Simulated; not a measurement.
# ScAs: response to strain

Aim: deform ScAs (equal xx and yy strain of -2 %) and compute stress, forces and field gradients with LAPW, PAW and all-electron datasets made for the crystal.

Program: an electronic-structure code. Level of theory: DFT LDA, scalar-relativistic. These are calculated values, not measurements.

### 1 Starting point

Symmetry: Fm-3m, No. 225, cubic system. Conventional cell: a = 5.487 Å, b = 5.487 Å, c = 5.487 Å, α = 90.00°, β = 90.00°, γ = 90.00°. Sc (site symmetry m-3m) is surrounded by 6 As at 2.74 Å. As (site symmetry m-3m) has 6 Sc at 2.74 Å as nearest neighbours.

Structure file:

```cif
data_structure
_symmetry_space_group_name_H-M 'Fm-3m'
_symmetry_Int_Tables_number 225
_cell_length_a 5.4870
_cell_length_b 5.4870
_cell_length_c 5.4870
_cell_angle_alpha 90.000
_cell_angle_beta 90.000
_cell_angle_gamma 90.000
_cell_volume 165.20
loop_
_atom_site_label
_atom_site_type_symbol
_atom_site_symmetry_multiplicity
_atom_site_Wyckoff_symbol
_atom_site_fract_x
_atom_site_fract_y
_atom_site_fract_z
_atom_site_occupancy
Sc1 Sc 4 a 0.00000 0.00000 0.00000 1
As1 As 4 b 0.50000 0.00000 0.00000 1
```

The file gives the conventional cell by its symmetry; the runs use the cell typed in the input.

Atoms are numbered in the order of the input: Sc1, As2.

### 2 After the deformation

Space group Fm-3m before, I4/mmm after.

### 3 Full-potential LAPW

File input.yaml:

```yaml
crystal:
  lattice:
    - [0.0, 2.68863, 2.7435]
    - [2.68863, 0.0, 2.7435]
    - [2.68863, 2.68863, 0.0]
  atoms:
    - { symbol: Sc, position: [0.0, 0.0, 0.0] }
    - { symbol: As, position: [0.5, 0.5, 0.5] }
kpoints:
  mp_grid: { grid: [10, 10, 10] }
  band_path:
    path:
      - [0.0, 0.0, 0.0]
      - [0.0, 0.5, 0.5]
      - [0.25, 0.75, 0.5]
      - [0.0, 0.5, 0.0]
      - [0.0, 0.0, 0.0]
      - [0.5, 0.5, 0.0]
      - [0.37005, 0.62995, 0.0]
      - [-0.37005, 0.37005, 0.0]
      - [0.0, 0.0, 0.0]
    npoints: 5
scf:
  occupations: { method: fermi_dirac, width: 0.03 }
hamiltonian:
  xc: lda
  pseudopotentials: { kind: all_electron, lapw: { basis_error: 0.0005 } }
output:
  forces: true
  stress: true
  eigenvalues: true
```

Command:

```sh
> dft run input.yaml --threads 1 --pin off --max-ram 3072MiB --backend cpu --events-out ev --progress --plain --runs-dir out
```

The log of the run, shortened:

```text
LAPW: plane waves up to 8.282 Å⁻¹, error target 5.0e-4 eV per atom; small_component_spin mean_spin; Sc in spheres of 1.343 Å, 17 of its electrons in bands, Dirac shells []; As in spheres of 1.346 Å, 23 of its electrons in bands, Dirac shells []
[...]
Pseudopotentials: kind: all_electron
Pseudopotential: Sc, LAPW, valence charge 17, Koelling and Harmon's equation, gaussian nucleus
Pseudopotential: As, LAPW, valence charge 23, Koelling and Harmon's equation, gaussian nucleus
Functional definition: SPW92
[...]
Crystal: 2 atoms, lattice volume = 39.664 Å³
Basis set: ecut = 261.3459024033029 eV, 363 PW (Γ), exchange–correlation at level 2
Bands: 24, of which v1, the nominal top of the filled ones, is band 20 counted from 1 (19 counted from 0)
Symmetry: 16 space group operations
Space group: I4/mmm (ITA 139), of the structure as read, at distance tolerance 3.4e-5 Å
k-points: 102 of 1000
[...]
SCF iter   1: F=—  HF=-82193.605826 eV  |F-HF|=—  |Δ(HF+E_count)|=         —  Δρ=3.32e-2  dr2=7.79e-1  ethr=1.94e-3  ⟨swp⟩=2.0  Hψ=15338  notcnv=0
[...]
the basis was enlarged: its passes take 77.6 KiB over the memory plan, 1 of 1 planned eigensolver slots
[...]
SCF iter   9: F=-82193.347173 eV  HF=-82193.347173 eV  |F-HF|=1.33e-8  |Δ(HF+E_count)|=   1.84e-7  Δρ=6.10e-6  dr2=1.50e-8  ethr=8.24e-10  ⟨swp⟩=2.0  Hψ=7294  notcnv=0
[...]
NSCF: frozen V_eff on 41 k-points
SCF converged after 9 iterations
Free energy (F): -82193.347173 eV
[...]
E sigma→0 (E₀):  -82193.346339 eV
Entropy (-TS):   -0.001666 eV (-0.833 meV/atom)
Fermi energy:    11.759287 eV
[...]
--- Forces (eV/Å), atoms counted from 1 ---
  atom   1  Sc     0.00000000     0.00000000     0.00000000
  atom   2  As     0.00000000     0.00000000    -0.00000000
[...]
--- Stress (GPa, compression-positive) ---
       -1.932951       0.000000       0.000000
        0.000000      -1.932951       0.000000
        0.000000       0.000000      -5.182401
  P = ⅓ Tr σ = -3.0161 GPa (-30.161 kbar)
--- Band table (eV; the first three rows and the last of 102) ---
  k-point 0: bands = ["-370.4572", "-370.4465", "-370.4465", "-171.5290", "-115.4496", "-115.4434", "-115.4434", "-37.2300", "-23.0309", "-23.0280", "-23.0119", "-23.0119", "-23.0086", "-16.1196", "-16.1081", "-16.1081", "-0.0660", "12.5792", "12.6910", "12.7041", "12.7041", "12.7177", [...]
[...]
```

Wall time 25 s (1 thread of Arm Neoverse V2, shared host); peak memory 0.47 GiB.

Result: pressure -3.02 GPa; no gap.

### 4 PAW on the default files

File input.yaml:

```yaml
crystal:
  lattice:
    - [0.0, 2.68863, 2.7435]
    - [2.68863, 0.0, 2.7435]
    - [2.68863, 2.68863, 0.0]
  atoms:
    - { symbol: Sc, position: [0.0, 0.0, 0.0] }
    - { symbol: As, position: [0.5, 0.5, 0.5] }
kpoints:
  mp_grid: { grid: [10, 10, 10] }
scf:
  occupations: { method: fermi_dirac, width: 0.03 }
hamiltonian:
  xc: lda
  pseudopotentials: { kind: paw }
output:
  forces: true
  stress: true
  eigenvalues: true
  efg: { contact_densities: true }
```

Command:

```sh
> dft run input.yaml --threads 1 --pin off --max-ram 3072MiB --backend cpu --events-out ev --progress --plain --runs-dir out
```

The log of the run, shortened:

```text
[...]
Pseudopotentials: kind: paw
Pseudopotential: Sc, paw, valence charge 11, recommended cutoff 420 eV (normal)
Pseudopotential: As, paw, valence charge 15, recommended cutoff 420 eV (normal)
Functional definition: SPW92
[...]
Crystal: 2 atoms, lattice volume = 39.664 Å³
Basis set: ecut = 420 eV, 757 PW (Γ)
Bands: 17, of which v1, the nominal top of the filled ones, is band 13 counted from 1 (12 counted from 0)
Symmetry: 16 space group operations
Space group: I4/mmm (ITA 139), of the structure as read, at distance tolerance 3.4e-5 Å
k-points: 102 of 1000
[...]
SCF iter   1: F=—  HF=-6865.601437 eV  |F-HF|=—  |Δ(HF+E_count)|=         —  Δρ=4.72e-3  dr2=4.55e-3  ethr=1.77e-3  ⟨swp⟩=5.2  Hψ=7310  notcnv=0
[...]
SCF iter   6: F=-6865.599881 eV  HF=-6865.599881 eV  |F-HF|=1.84e-9  |Δ(HF+E_count)|=   7.35e-8  Δρ=3.32e-6  dr2=1.62e-9  ethr=3.85e-10  ⟨swp⟩=5.0  Hψ=7530  notcnv=0
[...]
  atom   1  Sc    -0.00000000     0.00000000    -0.00000000
  atom   2  As     0.00000000     0.00000000     0.00000000
[...]
--- Stress (GPa, compression-positive) ---
       -1.942336       0.000000       0.000000
        0.000000      -1.942336      -0.000000
        0.000000      -0.000000      -5.188060
  P = ⅓ Tr σ = -3.0242 GPa (-30.242 kbar)
--- PAW observables at the nuclei: V_zz in 10²¹ V/m², potentials from the cell's mean, atoms counted from 1 ---
  atom   1  Sc V_zz =    +0.945668   η = 0.0000   by run symmetry: allowed
            electrostatic potential = -2370.499398 V   contact ρ = 48231.365659 e/Å³
  atom   2  As V_zz =    +1.692516   η = 0.0000   by run symmetry: allowed
            electrostatic potential = -4517.658579 V   contact ρ = 234344.788239 e/Å³
--- Band table (eV; the first three rows and the last of 102) ---
  k-point 0: bands = ["-37.7866", "-23.6012", "-23.5982", "-23.5826", "-23.5826", "-23.5792", "-16.6804", "-16.6690", "-16.6690", "-0.6161", "12.0294", "12.1415", "12.1544", "12.1544", "12.1680", "12.1680", "12.5742"]
[...]
```

Wall time 4.4 s (1 thread of Arm Neoverse V2, shared host); peak memory 0.39 GiB.

In short: pressure -3.02 GPa; no gap; Vzz Sc1 0.95 (η = 0.00), As2 1.69 (η = 0.00) (10²¹ V/m²).

### 5 Datasets made for this crystal

input.yaml: that of step 4 with these lines changed.

```diff
@@ -14,3 +14,3 @@
   xc: lda
-  pseudopotentials: { kind: paw }
+  pseudopotentials: { kind: all_electron, datasets: crystal }
 output:
```

Command:

```sh
> dft run input.yaml --threads 1 --pin off --max-ram 3072MiB --backend cpu --events-out ev --progress --plain --runs-dir out
```

The log of the run, shortened:

```text
[...]
Pseudopotentials: kind: all_electron
Pseudopotential: Sc, paw, valence charge 11, recommended cutoff 240 eV (normal), Koelling and Harmon's equation, gaussian nucleus
Pseudopotential: As, paw, valence charge 15, recommended cutoff 240 eV (normal), Koelling and Harmon's equation, gaussian nucleus
Functional definition: SPW92
[...]
Crystal: 2 atoms, lattice volume = 39.664 Å³
Basis set: ecut = 240 eV, 331 PW (Γ)
Bands: 12, of which v1, the nominal top of the filled ones, is band 8 counted from 1 (7 counted from 0)
Symmetry: 16 space group operations
Space group: I4/mmm (ITA 139), of the structure as read, at distance tolerance 3.4e-5 Å
k-points: 102 of 1000
[...]
SCF iter   1: F=—  HF=-82193.639068 eV  |F-HF|=—  |Δ(HF+E_count)|=         —  Δρ=4.32e-2  dr2=1.26e0  ethr=8.26e-3  ⟨swp⟩=2.7  Hψ=6535  notcnv=0
[...]
  atom   1  Sc    -0.00000000     0.00000000     0.00000000
  atom   2  As     0.00000000    -0.00000000    -0.00000000
[...]
--- Stress (GPa, compression-positive) ---
       -1.933234       0.000000       0.000000
        0.000000      -1.933234       0.000000
        0.000000       0.000000      -5.182192
  P = ⅓ Tr σ = -3.0162 GPa (-30.162 kbar)
  It holds what live shells' own plane waves past their cutoff add
--- PAW observables at the nuclei: V_zz in 10²¹ V/m², potentials from the cell's mean, atoms counted from 1 ---
  atom   1  Sc V_zz =    +0.990312   η = 0.0000   by run symmetry: allowed
            electrostatic potential = -2367.459793 V   contact ρ = 48276.343624 e/Å³
  atom   2  As V_zz =    +1.695911   η = 0.0000   by run symmetry: allowed
            electrostatic potential = -4514.126432 V   contact ρ = 234411.972862 e/Å³
--- Band table (eV; the first three rows and the last of 102) ---
  k-point 0: bands = ["-37.2298", "-16.1193", "-16.1080", "-16.1080", "-0.0660", "12.5792", "12.6910", "12.7042", "12.7042", "12.7177"]
[...]
```

Run time: 16 s. Hardware: 1 thread of Arm Neoverse V2, shared host; peak memory 0.68 GiB.

Read from it: pressure -3.02 GPa; no gap; Vzz Sc1 0.99 (η = 0.00), As2 1.70 (η = 0.00) (10²¹ V/m²).

### 6 Side by side

Stress (GPa, compression positive):

```
          method     xx     yy     zz    yz    xz    xy
            LAPW  -1.93  -1.93  -5.18  0.00  0.00  0.00
             PAW  -1.94  -1.94  -5.19  0.00  0.00  0.00
crystal datasets  -1.93  -1.93  -5.18  0.00  0.00  0.00
```

| method | pressure (GPa) | Vzz Sc1 (10²¹ V/m²) | Vzz As2 (10²¹ V/m²) | SCF cycles, all passes |
| --- | --- | --- | --- | --- |
| LAPW | -3.02 | – | – | 9 |
| PAW | -3.02 | 0.95 | 1.69 | 6 |
| crystal datasets | -3.02 | 0.99 | 1.70 | 11 |

### 7 What came out

| quantity | value |
| --- | --- |
| pressure | LAPW -3.02, PAW -3.02, crystal datasets -3.02 GPa |
| largest shear or deviatoric stress (LAPW) | 2.17 GPa |

What this shows: The largest part of the stress beyond the pressure is 2.17 GPa in size, in the zz component; the atoms are carried along and not relaxed. No run of the undeformed cell stands beside it, so the pressure holds what the given cell had before the change. PAW: stress within 0.01 GPa of LAPW. Crystal datasets: stress within 0.01 GPa of LAPW.
